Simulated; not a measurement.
This script drives the program's Python interface.

`drho.py`
```python
"""Density of Lu2C less that of its sublattices."""

import dft as az
import numpy as np

TOLERANCE = 1e-06
SMEARING_WIDTH = 0.3
CUTOFF = 460
KMESH = (10, 10, 10)

VECTORS = np.array([
    [1.74725, 1.00878, 5.83768],
    [-1.74725, 1.00878, 5.83768],
    [0.0, -2.01755, 5.83768],
])
SITES = [
    ("Lu", (0.24083, 0.24083, 0.24083)),
    ("Lu", (0.75917, 0.75917, 0.75917)),
    ("C", (0.5, 0.5, 0.5)),
]


def crystal_on(cell):
    crystal = az.Crystal(lattice=az.Lattice.of(cell))
    for symbol, position in SITES:
        crystal = crystal.atom(symbol, position)
    return crystal


def main() -> None:
    # one cutoff and one grid for all runs, so that the fields can be subtracted
    def solve(crystal):
        return (
            crystal.calculation()
            .functional(az.Functional.PBESOL)
            .scf(tolerance=TOLERANCE)
            .occupations(az.OccupationsMethod.METHFESSEL_PAXTON, width=SMEARING_WIDTH)  # the run then minimises F = E - TS
            .basis(CUTOFF, grid_basis="typed")
            .kpoints(*KMESH)  # sampling of the Brillouin zone
            .density()  # keep the density on its grid
            .run(threads=1)
        )


    whole = solve(crystal_on(VECTORS))
    difference = whole.density().channels[0].density_e_per_ang3.copy()
    binding = whole.report["free_energy_ev"]
    for element in ["Lu", "C"]:
        part = az.Crystal(lattice=az.Lattice.of(VECTORS))
        for symbol, position in SITES:
            if symbol == element:
                part = part.atom(symbol, position)
        alone = solve(part)
        difference -= alone.density().channels[0].density_e_per_ang3
        binding -= alone.report["free_energy_ev"]
        print(f"{element} sublattice: {alone.report['n_electrons']:g} electrons, {alone.report['n_iterations']} iterations")

    voxel = abs(np.linalg.det(VECTORS)) / difference.size
    print(f"energy of the crystal less its unpolarised sublattices: {binding / len(SITES):.4f} eV/atom")
    print(f"net charge of the difference {difference.sum() * voxel:.5f} e, charge rearranged {0.5 * np.abs(difference).sum() * voxel:.3f} e")
    print(f"extremes {difference.min():.4f} and {difference.max():.4f} e/A^3")
    for (symbol, position) in SITES:
        index = tuple(int(round(p * n)) % n for p, n in zip(position, difference.shape))
        print(f"  change of the pseudo-density at the grid point nearest {symbol}: {difference[index]:+.4f} e/A^3")


if __name__ == "__main__":
    main()
```

It is started by `python drho.py`. Estimate its wall time and peak memory on 1 thread of Arm Neoverse V2, on a shared host.

It took about 24 s, with a peak of 0.54 GiB, for 3 runs of the engine.

```console
$ python drho.py
Lu sublattice: 50 electrons, 7 iterations
C sublattice: 4 electrons, 6 iterations
energy of the crystal less its unpolarised sublattices: -3.2683 eV/atom
net charge of the difference 0.00000 e, charge rearranged 0.788 e
extremes -0.0945 and 0.2271 e/A^3
  change of the pseudo-density at the grid point nearest Lu: -0.0525 e/A^3
  change of the pseudo-density at the grid point nearest Lu: -0.0525 e/A^3
  change of the pseudo-density at the grid point nearest C: +0.2158 e/A^3
```

These settings explore the input space; cutoff and mesh may be short of convergence. The mesh is modest for a metal, so energies can be off by several to tens of meV an atom and pressures by half a GPa or more; differences at equal mesh fare better. Grid values close to the nuclei reflect the PAW or pseudopotential construction, not the all-electron fields. This cell is a computed structure, which may not be the phase found in nature. Charge moved counts every rearrangement, bonding and polarisation too, and is no transfer between atoms; the bare sublattices are artificial references. Values near the nuclei depend on the potentials.
